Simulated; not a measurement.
# HfO2: symmetry broken, then relaxed, part 2 of 4

The task, for HfO2: break the symmetry and see whether a relaxation comes back and disturb the structure and relax it again.

DFT r2SCAN, scalar-relativistic, plane waves, PAW. The steps go on from the part before.

## Step 5: Relaxing from there

Input file input.yaml:

```yaml
crystal:
  lattice:
    - [4.6169431021, -0.111951883, -0.0722374441]
    - [-0.111951883, 4.9827925853, 0.0681747331]
    - [-0.0480818336, 0.04537766, 3.2713811475]
  atoms:
    - { symbol: Hf, position: [-0.0009381428, -0.0007066583, -0.0002595075] }
    - { symbol: Hf, position: [0.5014691309, 0.4981783291, 0.4989900488] }
    - { symbol: O, position: [0.1940193147, 0.8067342313, 0.4991975576] }
    - { symbol: O, position: [0.303401759, 0.3052579725, 0.0003823105] }
    - { symbol: O, position: [0.6946803436, 0.6949478322, 0.0016943273] }
    - { symbol: O, position: [0.8073675946, 0.1955882932, 0.4999952634] }
basis:
  ecutwfc: 500
kpoints:
  mp_grid: { grid: [6, 6, 8] }
hamiltonian:
  xc: r2scan
scf:
  occupations: { method: gaussian, width: 0.05 }
output:
  forces: true
  stress: true
  eigenvalues: true
relax:
  adjacent_minimum: "off"
  f_tol: 0.01
  max_steps: 80
  cell: { stress_tol: 0.1 }
```

Command:

```sh
dft run input.yaml --threads 2 --pin off --max-ram 5120MiB --backend cpu --events-out ev --progress --plain --runs-dir out
```

Log:

```text
Warning: RAYON_NUM_THREADS=2 ignored (pool sized by the plan → 2); use --threads N
Engine: dft, x86_64-unknown-linux-gnu
Pseudopotentials: kind: paw
Pseudopotential: Hf, paw, valence charge 26, recommended cutoff 500 eV (meta_gga), Hf.paw
Pseudopotential: O, paw, valence charge 6, recommended cutoff 500 eV (meta_gga), O.paw
Functional definition: r2SCAN
  parameter k0 = 0.174
  parameter k1 = 0.065
  parameter a1 = 4.9479
  exchange = r2scan_x(k0 = k0, k1 = k1, a1 = a1)
  correlation = r2scan_c
Crystal: 6 atoms, lattice volume = 75.187 Å³
Basis set: ecut = 500 eV, 1895 PW (Γ), exchange–correlation on 144×160×96 points (64 copies of the dense FFT grid, shifted against one another)
Bands: 46, of which v1, the nominal top of the filled ones, is band 38 counted from 1 (37 counted from 0)
Symmetry: 1 space group operations
Space group: P1 (ITA 1), of the structure as read, at distance tolerance 4.2e-5 Å
k-points: 148 of 288 (time reversal used)
Non-local potential: Hf, projectors of the file, l = 0: 3, l = 1: 2, l = 2: 2, l = 3: 3
Non-local potential: O, projectors of the file, l = 0: 2, l = 1: 2, l = 2: 1
PAW form: soft (Blöchl's): semilocal exchange-correlation on the pseudo side does not see the compensation charge
PAW frozen core: Hf, regenerated for the run's functional (the file was generated under x = pbe(κ = 0.804, μ = 0.2195149727645171), c = pbe(β = 0.06672455060314922))
PAW frozen core: O, regenerated for the run's functional (the file was generated under x = pbe(κ = 0.804, μ = 0.2195149727645171), c = pbe(β = 0.06672455060314922))
PAW one-centre angular grid: Hf, 974 points (default); XC on 160 Gauss nodes
PAW one-centre angular grid: O, 302 points (default); XC on 160 Gauss nodes
Initial density: superposition of atomic densities (neutral atoms: chi_scale 0, normalization atom), corrected by the library's trained network
Initial wavefunctions: pseudopotential atomic-orbital guess
Functional: x = r2scan, c = r2scan; τ floored in thin density (d = 2e-4 eV/Å³)
SCF iter   1: F=—  HF=-33752.299963 eV  |F-HF|=—  |Δ(HF+E_count)|=         —  Δρ=1.13e-2  dr2=8.73e-2  dr2_τ=4.11e-1  ethr=1.77e-3  ⟨swp⟩=5.9  Hψ=22582  notcnv=0  defer=11
preconditioner: auto → Resta (q_TF=auto, 2.733 Å⁻¹)  ε∞=4.7  [insulator: Δε(μ)=4.609 eV  Ē_g=18.942 eV  σ=0.050 eV  W_gap=1.00  n_scr=30 (ndim 8)  ℏωp=36.3 eV  f_vac=0.086  D(μ)=0.00/eV (n_scr^D=0)  ε∞_Penn≈4.7]
SCF iter   2: F=—  HF=-33752.358327 eV  |F-HF|=—  |Δ(HF+E_count)|=   5.84e-2  Δρ=5.51e-3  dr2=1.78e-2  dr2_τ=3.26e-3  ethr=1.15e-4  ⟨swp⟩=2.0  Hψ=14548  notcnv=0  defer=253
SCF iter   3: F=—  HF=-33752.357201 eV  |F-HF|=—  |Δ(HF+E_count)|=   1.13e-3  Δρ=3.47e-3  dr2=4.47e-3  dr2_τ=7.98e-4  ethr=2.34e-5  ⟨swp⟩=2.0  Hψ=9577  notcnv=0  defer=253
SCF iter   4: F=—  HF=-33752.357162 eV  |F-HF|=—  |Δ(HF+E_count)|=   3.88e-5  Δρ=8.61e-4  dr2=6.06e-4  dr2_τ=1.09e-4  ethr=5.88e-6  ⟨swp⟩=3.0  Hψ=14251  notcnv=0  defer=253
SCF iter   5: F=—  HF=-33752.357118 eV  |F-HF|=—  |Δ(HF+E_count)|=   4.40e-5  Δρ=2.31e-4  dr2=2.36e-5  dr2_τ=3.51e-6  ethr=7.98e-7  ⟨swp⟩=2.0  Hψ=10952  notcnv=0  defer=253
SCF iter   6: F=—  HF=-33752.357134 eV  |F-HF|=—  |Δ(HF+E_count)|=   1.61e-5  Δρ=8.87e-5  dr2=4.70e-6  dr2_τ=7.03e-7  ethr=3.10e-8  ⟨swp⟩=2.0  Hψ=11443  notcnv=0  defer=253
SCF iter   7: F=—  HF=-33752.357133 eV  |F-HF|=—  |Δ(HF+E_count)|=   5.97e-7  Δρ=2.71e-5  dr2=4.69e-7  dr2_τ=5.22e-8  ethr=6.18e-9  ⟨swp⟩=2.0  Hψ=10843  notcnv=0  defer=253
SCF iter   8: F=—  HF=-33752.357134 eV  |F-HF|=—  |Δ(HF+E_count)|=   1.21e-7  Δρ=1.23e-5  dr2=1.10e-7  dr2_τ=8.57e-9  ethr=1.32e-10  ⟨swp⟩=9.9  Hψ=29661  notcnv=0
SCF iter   9: F=-33752.357134 eV  HF=-33752.357134 eV  |F-HF|=3.81e-8  |Δ(HF+E_count)|=   1.05e-8  Δρ=4.63e-6  dr2=1.28e-8  dr2_τ=1.22e-9  ethr=1.32e-10  ⟨swp⟩=4.1  Hψ=24102  notcnv=0
SCF 1 converged in 9 iterations: F = -33752.357134 eV  dr2 = 1.28e-8
relax step   1: F+E_penalty+E_count = -33752.35713355 eV  Δ(F+E_penalty+E_count) = +0.000e0 eV  max|allowed force component| = 4.537e-1 eV/Å  Δτ_max = 0.0000 Å  P = +0.141 GPa  Ω = 75.187 Å³  (9 SCF iters, dr2 threshold 1.00e-7 eV, accepted)
Crystal: 6 atoms, lattice volume = 75.199 Å³
Basis set: ecut = 500 eV, 1929 PW (Γ), exchange–correlation on 144×160×96 points (64 copies of the dense FFT grid, shifted against one another)
Initial density: handed on by an earlier stage of this run
Initial wavefunctions: those handed on with the density
iter 1 solved again at ethr=6.39e-5 eV; its pass at ethr=3.10e-3 eV (dr2=4.86e-2 eV) is discarded
SCF iter   1: F=—  HF=-33752.500710 eV  |F-HF|=—  |Δ(HF+E_count)|=         —  Δρ=9.60e-3  dr2=5.08e-2  dr2_τ=2.75e-1  ethr=6.39e-5  ⟨swp⟩=2.2  Hψ=44294  notcnv=0
preconditioner: auto → Resta (q_TF=auto, 2.733 Å⁻¹)  ε∞=4.7  [insulator: Δε(μ)=4.420 eV  Ē_g=18.812 eV  σ=0.050 eV  W_gap=1.00  n_scr=30 (ndim 8)  ℏωp=36.3 eV  f_vac=0.098  D(μ)=0.00/eV (n_scr^D=0)  ε∞_Penn≈4.7]
SCF iter   2: F=—  HF=-33752.605762 eV  |F-HF|=—  |Δ(HF+E_count)|=   1.05e-1  Δρ=4.67e-3  dr2=1.00e-2  dr2_τ=1.17e-3  ethr=6.39e-5  ⟨swp⟩=2.6  Hψ=13734  notcnv=0  defer=2
SCF iter   3: F=—  HF=-33752.606111 eV  |F-HF|=—  |Δ(HF+E_count)|=   3.49e-4  Δρ=1.57e-3  dr2=1.46e-3  dr2_τ=1.94e-4  ethr=1.32e-5  ⟨swp⟩=2.2  Hψ=11820  notcnv=0  defer=1
SCF iter   4: F=—  HF=-33752.606566 eV  |F-HF|=—  |Δ(HF+E_count)|=   4.56e-4  Δρ=5.58e-4  dr2=1.89e-4  dr2_τ=1.73e-5  ethr=1.92e-6  ⟨swp⟩=2.0  Hψ=12431  notcnv=0  defer=1
SCF iter   5: F=—  HF=-33752.606648 eV  |F-HF|=—  |Δ(HF+E_count)|=   8.15e-5  Δρ=2.64e-4  dr2=3.63e-5  dr2_τ=4.04e-6  ethr=2.48e-7  ⟨swp⟩=2.0  Hψ=12411  notcnv=0  defer=1
SCF iter   6: F=—  HF=-33752.606665 eV  |F-HF|=—  |Δ(HF+E_count)|=   1.74e-5  Δρ=8.56e-5  dr2=4.09e-6  dr2_τ=7.60e-7  ethr=4.77e-8  ⟨swp⟩=2.0  Hψ=12424  notcnv=0  defer=1
SCF iter   7: F=-33752.606666 eV  HF=-33752.606665 eV  |F-HF|=1.32e-7  |Δ(HF+E_count)|=   2.43e-7  Δρ=2.46e-5  dr2=2.29e-7  dr2_τ=3.40e-8  ethr=7.89e-10  ⟨swp⟩=6.8  Hψ=40751  notcnv=0
SCF 2 converged in 7 iterations: F = -33752.606666 eV  dr2 = 2.29e-7
relax step   2: F+E_penalty+E_count = -33752.60666558 eV  Δ(F+E_penalty+E_count) = -2.495e-1 eV  max|allowed force component| = 2.797e-1 eV/Å  Δτ_max = 0.0299 Å  P = +0.438 GPa  Ω = 75.199 Å³  energy of the carried Pulay correction = -5.176e-6 eV  (7 SCF iters, dr2 threshold 6.00e-7 eV, accepted)
Crystal: 6 atoms, lattice volume = 75.343 Å³
Basis set: ecut = 500 eV, 1931 PW (Γ), exchange–correlation on 144×160×96 points (64 copies of the dense FFT grid, shifted against one another)
iter 1 solved again at ethr=2.80e-6 eV; its pass at ethr=3.10e-3 eV (dr2=2.13e-3 eV) is discarded
SCF iter   1: F=—  HF=-33752.613855 eV  |F-HF|=—  |Δ(HF+E_count)|=         —  Δρ=2.33e-3  dr2=2.19e-3  dr2_τ=5.63e-2  ethr=2.80e-6  ⟨swp⟩=2.3  Hψ=42586  notcnv=0
preconditioner: auto → Resta (q_TF=auto, 2.732 Å⁻¹)  ε∞=4.7  [insulator: Δε(μ)=4.542 eV  Ē_g=18.803 eV  σ=0.050 eV  W_gap=1.00  n_scr=30 (ndim 8)  ℏωp=36.3 eV  f_vac=0.094  D(μ)=0.00/eV (n_scr^D=0)  ε∞_Penn≈4.7]
SCF iter   2: F=—  HF=-33752.619742 eV  |F-HF|=—  |Δ(HF+E_count)|=   5.89e-3  Δρ=1.25e-3  dr2=7.79e-4  dr2_τ=9.64e-5  ethr=2.80e-6  ⟨swp⟩=2.0  Hψ=13616  notcnv=0
SCF iter   3: F=—  HF=-33752.619890 eV  |F-HF|=—  |Δ(HF+E_count)|=   1.48e-4  Δρ=4.58e-4  dr2=1.14e-4  dr2_τ=2.46e-5  ethr=1.03e-6  ⟨swp⟩=2.0  Hψ=11248  notcnv=0
SCF iter   4: F=—  HF=-33752.619907 eV  |F-HF|=—  |Δ(HF+E_count)|=   1.69e-5  Δρ=1.57e-4  dr2=1.01e-5  dr2_τ=2.47e-6  ethr=1.50e-7  ⟨swp⟩=2.0  Hψ=12432  notcnv=0
SCF iter   5: F=—  HF=-33752.619918 eV  |F-HF|=—  |Δ(HF+E_count)|=   1.07e-5  Δρ=7.89e-5  dr2=2.17e-6  dr2_τ=3.43e-7  ethr=1.32e-8  ⟨swp⟩=2.0  Hψ=12432  notcnv=0
SCF iter   6: F=-33752.619920 eV  HF=-33752.619920 eV  |F-HF|=3.16e-7  |Δ(HF+E_count)|=   2.31e-6  Δρ=3.25e-5  dr2=5.04e-7  dr2_τ=9.02e-8  ethr=7.89e-10  ⟨swp⟩=8.4  Hψ=38880  notcnv=0
SCF 3 converged in 6 iterations: F = -33752.619920 eV  dr2 = 5.04e-7
relax step   3: F+E_penalty+E_count = -33752.61991981 eV  Δ(F+E_penalty+E_count) = -1.325e-2 eV  max|allowed force component| = 5.197e-2 eV/Å  Δτ_max = 0.0174 Å  P = -0.057 GPa  Ω = 75.343 Å³  energy of the carried Pulay correction = -7.071e-5 eV  (6 SCF iters, dr2 threshold 6.00e-7 eV, accepted)
Crystal: 6 atoms, lattice volume = 75.348 Å³
iter 1 solved again at ethr=9.77e-7 eV; its pass at ethr=3.10e-3 eV (dr2=7.42e-4 eV) is discarded
SCF iter   1: F=—  HF=-33752.620128 eV  |F-HF|=—  |Δ(HF+E_count)|=         —  Δρ=1.26e-3  dr2=7.19e-4  dr2_τ=9.51e-3  ethr=9.77e-7  ⟨swp⟩=3.5  Hψ=40181  notcnv=0
preconditioner: auto → Resta (q_TF=auto, 2.732 Å⁻¹)  ε∞=4.7  [insulator: Δε(μ)=4.531 eV  Ē_g=18.811 eV  σ=0.050 eV  W_gap=1.00  n_scr=30 (ndim 8)  ℏωp=36.3 eV  f_vac=0.096  D(μ)=0.00/eV (n_scr^D=0)  ε∞_Penn≈4.7]
SCF iter   2: F=—  HF=-33752.621797 eV  |F-HF|=—  |Δ(HF+E_count)|=   1.67e-3  Δρ=6.38e-4  dr2=1.68e-4  dr2_τ=1.70e-5  ethr=9.47e-7  ⟨swp⟩=2.0  Hψ=12472  notcnv=0
SCF iter   3: F=—  HF=-33752.621770 eV  |F-HF|=—  |Δ(HF+E_count)|=   2.67e-5  Δρ=1.49e-4  dr2=1.05e-5  dr2_τ=2.04e-6  ethr=2.21e-7  ⟨swp⟩=2.1  Hψ=11591  notcnv=0
SCF iter   4: F=—  HF=-33752.621774 eV  |F-HF|=—  |Δ(HF+E_count)|=   4.27e-6  Δρ=6.47e-5  dr2=1.94e-6  dr2_τ=3.04e-7  ethr=1.38e-8  ⟨swp⟩=2.0  Hψ=12407  notcnv=0
SCF iter   5: F=-33752.621775 eV  HF=-33752.621775 eV  |F-HF|=4.87e-8  |Δ(HF+E_count)|=   7.25e-7  Δρ=2.63e-5  dr2=3.05e-7  dr2_τ=4.10e-8  ethr=7.89e-10  ⟨swp⟩=8.9  Hψ=39200  notcnv=0
SCF 4 converged in 5 iterations: F = -33752.621775 eV  dr2 = 3.05e-7
relax step   4: F+E_penalty+E_count = -33752.62177507 eV  Δ(F+E_penalty+E_count) = -1.855e-3 eV  max|allowed force component| = 7.062e-3 eV/Å  Δτ_max = 0.0067 Å  P = +0.066 GPa  Ω = 75.348 Å³  energy of the carried Pulay correction = -7.277e-5 eV  (5 SCF iters, dr2 threshold 6.00e-7 eV, accepted)
Crystal: 6 atoms, lattice volume = 75.372 Å³
iter 1 solved again at ethr=9.68e-9 eV; its pass at ethr=3.10e-3 eV (dr2=7.35e-6 eV) is discarded
SCF iter   1: F=—  HF=-33752.621777 eV  |F-HF|=—  |Δ(HF+E_count)|=         —  Δρ=1.23e-4  dr2=7.52e-6  dr2_τ=1.28e-4  ethr=9.68e-9  ⟨swp⟩=3.5  Hψ=38120  notcnv=0
preconditioner: auto → Resta (q_TF=auto, 2.732 Å⁻¹)  ε∞=4.7  [insulator: Δε(μ)=4.532 eV  Ē_g=18.810 eV  σ=0.050 eV  W_gap=1.00  n_scr=30 (ndim 8)  ℏωp=36.3 eV  f_vac=0.096  D(μ)=0.00/eV (n_scr^D=0)  ε∞_Penn≈4.7]
SCF iter   2: F=—  HF=-33752.621787 eV  |F-HF|=—  |Δ(HF+E_count)|=   9.77e-6  Δρ=6.46e-5  dr2=2.55e-6  dr2_τ=1.63e-7  ethr=9.68e-9  ⟨swp⟩=2.0  Hψ=12283  notcnv=0
SCF iter   3: F=—  HF=-33752.621787 eV  |F-HF|=—  |Δ(HF+E_count)|=   4.36e-8  Δρ=1.96e-5  dr2=1.89e-7  dr2_τ=4.00e-8  ethr=3.36e-9  ⟨swp⟩=2.0  Hψ=11677  notcnv=0
SCF iter   4: F=-33752.621787 eV  HF=-33752.621787 eV  |F-HF|=2.16e-8  |Δ(HF+E_count)|=   4.91e-8  Δρ=9.59e-6  dr2=3.52e-8  dr2_τ=6.90e-9  ethr=5.31e-11  ⟨swp⟩=6.9  Hψ=35726  notcnv=0
SCF 5 converged in 4 iterations: F = -33752.621787 eV  dr2 = 3.52e-8
relax step   5: F+E_penalty+E_count = -33752.62178711 eV  Δ(F+E_penalty+E_count) = -1.204e-5 eV  max|allowed force component| = 2.145e-4 eV/Å  Δτ_max = 0.0009 Å  P = +0.017 GPa  Ω = 75.372 Å³  energy of the carried Pulay correction = -8.384e-5 eV  (4 SCF iters, dr2 threshold 4.03e-8 eV, accepted)
Basis set: ecut = 500 eV, 1931 PW (Γ), exchange–correlation on 144×144×96 points (64 copies of the dense FFT grid, shifted against one another)
Initial wavefunctions: pseudopotential atomic-orbital guess (no wavefunctions were taken with the density)
iter 1 solved again at ethr=8.49e-8 eV; its pass at ethr=3.10e-3 eV (dr2=6.46e-5 eV) is discarded
SCF iter   1: F=—  HF=-33752.621376 eV  |F-HF|=—  |Δ(HF+E_count)|=         —  Δρ=2.85e-4  dr2=2.64e-6  dr2_τ=9.40e-6  ethr=8.49e-8  ⟨swp⟩=3.1  Hψ=41419  notcnv=0
SCF iter   2: F=—  HF=-33752.621566 eV  |F-HF|=—  |Δ(HF+E_count)|=   1.90e-4  Δρ=1.46e-4  dr2=7.34e-7  dr2_τ=8.86e-6  ethr=3.47e-9  ⟨swp⟩=2.0  Hψ=11248  notcnv=0
SCF iter   3: F=—  HF=-33752.621609 eV  |F-HF|=—  |Δ(HF+E_count)|=   4.31e-5  Δρ=1.05e-5  dr2=3.29e-8  dr2_τ=3.25e-8  ethr=9.66e-10  ⟨swp⟩=2.0  Hψ=11301  notcnv=0
SCF iter   4: F=—  HF=-33752.621609 eV  |F-HF|=—  |Δ(HF+E_count)|=   5.46e-8  Δρ=2.90e-6  dr2=1.75e-9  dr2_τ=2.01e-9  ethr=4.32e-11  ⟨swp⟩=2.0  Hψ=12380  notcnv=0
SCF iter   5: F=—  HF=-33752.621609 eV  |F-HF|=—  |Δ(HF+E_count)|=   8.76e-9  Δρ=6.91e-7  dr2=2.51e-10  dr2_τ=8.12e-11  ethr=1.00e-12  ⟨swp⟩=5.5  Hψ=28598  notcnv=0
SCF iter   6: F=-33752.621609 eV  HF=-33752.621609 eV  |F-HF|=2.91e-11  |Δ(HF+E_count)|=  3.78e-10  Δρ=3.47e-7  dr2=5.45e-11  dr2_τ=1.66e-11  ethr=1.00e-12  ⟨swp⟩=4.0  Hψ=23574  notcnv=0
SCF 6 converged in 6 iterations: F = -33752.621609 eV  dr2 = 5.45e-11
relax step   6: F+E_penalty+E_count = -33752.62160908 eV  Δ(F+E_penalty+E_count) = +1.780e-4 eV  max|allowed force component| = 1.560e-4 eV/Å  Δτ_max = 0.0000 Å  P = +0.028 GPa  Ω = 75.372 Å³  stress off target by 3.15e-2 GPa  SCF on the basis re-selected at this cell (its energy is not comparable with the rows above)  (6 SCF iters)
basis re-selected at this cell: Δ(F+E_penalty+E_count) = +1.780e-4 eV, ΔP = +0.011 GPa vs the last step (what re-selecting the basis moved, of the pressure what is left beyond the Pulay correction that the steps carried, after the strain that the cell walked since its last selection, with what the two solves' SCF thresholds leave and, on support functions, any second-order correction that the steps lacked; it is no measure of the basis error at this ecutwfc). The dense FFT grid was sized anew with the basis: this SCF ran on 36×36×24 points, the steps before it on 36×40×24, so part of this shift can come from that change (see relax.cell in the input reference). This SCF's stress stands 3.15e-2 GPa from its target on what of the cell is left free (relax.cell.stress_tol is 1.00e-1 GPa) and its largest allowed force component is 1.56e-4 eV/Å (relax.f_tol is 1.00e-2 eV/Å): within both
SCF converged after 6 iterations
Free energy (F): -33752.621609 eV
Harris-Foulkes:  -33752.621609 eV  (|F-HF|=2.91e-11)
Internal energy: -33752.621609 eV  (E = F + TS)
E sigma→0 (E₀):  -33752.621609 eV
Fermi energy:    14.282243 eV
--- Per-component energies (eV) ---
  E_band       = -181.853116
  E_kinetic    = 1546.785202
  E_local      = -13025.762893  (includes V_loc(G=0)·N_el)
  E_nonlocal   = -2304.018485
  E_hartree    = 5928.878235
  E_xc         = -860.696781
  E_vxc        = -1009.361517  (∫ρ·V_xc dr)
  E_paw        = -14544.274143  (= ΣΔE_a)
  E_vpaw       = 2696.958069  (= ΣTr[D̂ρ^β])
  E_aug_tail   = 0.004039  (compensation charges beyond the density's cutoff)
  E_vtau       = 55.785815  (kinetic-family band-sum trace: ∫τ·v_τ [+ j·A + Jᵃ·Aᵃ] dr)
  E_ewald      = -10494.052062
  E_core_change = 0.515280  (= ΣΔE_core)
  E_smearing   = -0.000000  (= −TS)
  E_closure    = -0.000000  (closes the sum)
  Σ components = -33752.621609   (vs F -33752.621609, Δ=0.00e0)
--- Forces (eV/Å), atoms counted from 1 ---
  atom   1  Hf    -0.00006963     0.00006678    -0.00008257
  atom   2  Hf    -0.00010854     0.00011788     0.00015600
  atom   3  O     -0.00000642    -0.00014367     0.00001149
  atom   4  O      0.00011233    -0.00006769    -0.00006961
  atom   5  O     -0.00004794    -0.00000394    -0.00003056
  atom   6  O      0.00012059     0.00003045     0.00001550
  max |Σ_I F_I| component: 3.91e-7 eV/Å
--- Stress (GPa, compression-positive) ---
        0.029997       0.000381      -0.000776
        0.000381       0.029190       0.004222
       -0.000776       0.004222       0.023816
  P = ⅓ Tr σ = 0.0277 GPa (0.277 kbar)
--- Band table (eV; the first three rows and the last of 148) ---
  k-point 0: bands = ["-49.9331", "-49.9230", "-18.2335", "-18.2335", "-17.9214", "-17.9214", "-17.7999", "-17.7392", "-6.5860", "-5.8429", "-4.7446", "-4.7446", "1.7012", "1.7012", "1.7109", "1.7484", "1.7530", "1.7530", "1.7586", "1.7586", "1.7809", "1.7876", "1.8050", "1.8099", "1.8828", "1.8828", "6.5275", "6.9707", "7.7075", "8.4468", "8.4469", "10.1795", "10.1799", "10.3953", "11.3420", "11.6070", "11.6070", "12.0163", "16.5482", "16.6919", "17.7877", "18.1642", "18.1644", "18.9808", "20.4591", "20.9159"]
  k-point 1: bands = ["-49.9297", "-49.9203", "-18.2059", "-18.2058", "-17.9198", "-17.9198", "-17.8940", "-17.8402", "-6.4051", "-5.7120", "-4.8496", "-4.8496", "1.7061", "1.7061", "1.7170", "1.7501", "1.7546", "1.7546", "1.7599", "1.7599", "1.7781", "1.7835", "1.8003", "1.8018", "1.8697", "1.8697", "6.7810", "7.1617", "7.8709", "8.4316", "8.4317", "9.9635", "10.3671", "10.3674", "10.8124", "11.4152", "11.4153", "11.9123", "16.8561", "17.1587", "17.6753", "18.1163", "18.1165", "19.3613", "20.2363", "21.2032"]
  k-point 2: bands = ["-49.9214", "-49.9142", "-18.1344", "-18.1344", "-18.1123", "-18.0750", "-17.9198", "-17.9198", "-5.9604", "-5.4163", "-5.0994", "-5.0994", "1.7196", "1.7196", "1.7373", "1.7493", "1.7562", "1.7562", "1.7647", "1.7648", "1.7711", "1.7740", "1.7788", "1.8034", "1.8396", "1.8396", "7.4417", "7.6181", "8.3446", "8.4993", "8.4995", "9.0743", "9.7950", "10.6824", "10.6826", "10.9411", "10.9412", "11.5438", "17.4733", "17.5244", "18.0282", "18.2026", "18.2027", "19.6455", "20.3742", "21.8846"]
  k-point 147: bands = ["-49.9074", "-49.9074", "-18.3933", "-18.3932", "-17.9904", "-17.9904", "-17.9677", "-17.9677", "-5.4982", "-5.4982", "-5.1020", "-5.1020", "1.7477", "1.7478", "1.7539", "1.7539", "1.7560", "1.7561", "1.7613", "1.7613", "1.7636", "1.7636", "1.7978", "1.7979", "1.8070", "1.8071", "7.9331", "7.9331", "8.0323", "8.0323", "8.9010", "8.9010", "9.9843", "9.9843", "10.9507", "10.9508", "11.5291", "11.5291", "17.6874", "17.6875", "18.4231", "18.4232", "18.9933", "18.9933", "21.9473", "21.9473"]
--- Relaxed structure (5 steps of the walk, 5 accepted, 1 SCFs on fresh bases) ---
  F+E_penalty+E_count = -33752.62160908 eV   max|allowed force component| = 1.560e-4 eV/Å   (the final SCF, on the basis selected at the relaxed cell)
  cell:  # Å, volume = 75.3720 Å³
    - [4.837871962503534, -4.480719331884705e-6, 1.7374374077713806e-5]
    - [-3.1794204862470223e-6, 4.837989784029827, -9.31309730681229e-5]
    - [1.2799164286834974e-5, -6.152261799754338e-5, 3.2202565205397398]
  atoms:
    - { symbol: Hf, position: [2.048380047753409e-6, -2.0664457320563007e-6, 3.9120734496309505e-6] }
    - { symbol: Hf, position: [0.500002389599559, 0.4999975169123849, 0.4999940691993475] }
    - { symbol: O, position: [0.19493778684317864, 0.8050968679080723, 0.49999296275634086] }
    - { symbol: O, position: [0.30506027722263096, 0.30509769763912875, -5.239614012974607e-6] }
    - { symbol: O, position: [0.6949361102753444, 0.694905975745898, 4.925667354386604e-6] }
    - { symbol: O, position: [0.8050613876792397, 0.1949040082402493, 0.5000093700175208] }
```

Run time: 5.3 min. Hardware: 2 threads of Intel Xeon Platinum 8175M at 2.50GHz (Skylake/Cascade Lake), shared host; peak memory 0.89 GiB.

Relaxation path:

```csv
step,energy from step 1 (eV/cell),largest force component (eV/Å),pressure (GPa),volume (Å³)
1,0.0000,0.4537,0.14,75.19
2,-0.2495,0.2797,0.44,75.20
3,-0.2628,0.0520,-0.06,75.34
4,-0.2646,0.0071,0.07,75.35
5,-0.2647,0.0002,0.02,75.37
6,-0.2645,0.0002,0.03,75.37
```

Step 1 is the start. Step 6 repeats the geometry before it on a plane-wave basis chosen anew for that cell, so its energy need not be comparable with the rows above.

|  | before | after | change |
| --- | --- | --- | --- |
| a (Å) | 4.619 | 4.838 | +4.7 % |
| b (Å) | 4.985 | 4.838 | -2.9 % |
| c (Å) | 3.272 | 3.220 | -1.6 % |
| α (°) | 88.40 | 90.00 | +1.8 % |
| β (°) | 91.76 | 90.00 | -1.9 % |
| γ (°) | 92.69 | 90.00 | -2.9 % |
| volume (Å³/atom) | 12.53 | 12.56 | +0.2 % |
| shortest distance (Å) | 2.019 | 2.087 | +3.4 % |
| space group (0.01 Å) | P1 | P4_2/mnm | changed |

## Step 6: The disturbance

All atoms moved at random, sigma 0.05 Å a component. Displacements in the unstrained cell, with the mean shift removed:

```csv
atom,ux (Å),uy (Å),uz (Å)
Hf1,0.009,0.058,0.043
Hf2,-0.052,0.007,0.050
O3,-0.057,-0.011,0.060
O4,0.006,-0.037,-0.085
O5,0.060,-0.007,-0.085
O6,0.034,-0.008,0.017
```

(Part 2 of 4 ends here.)
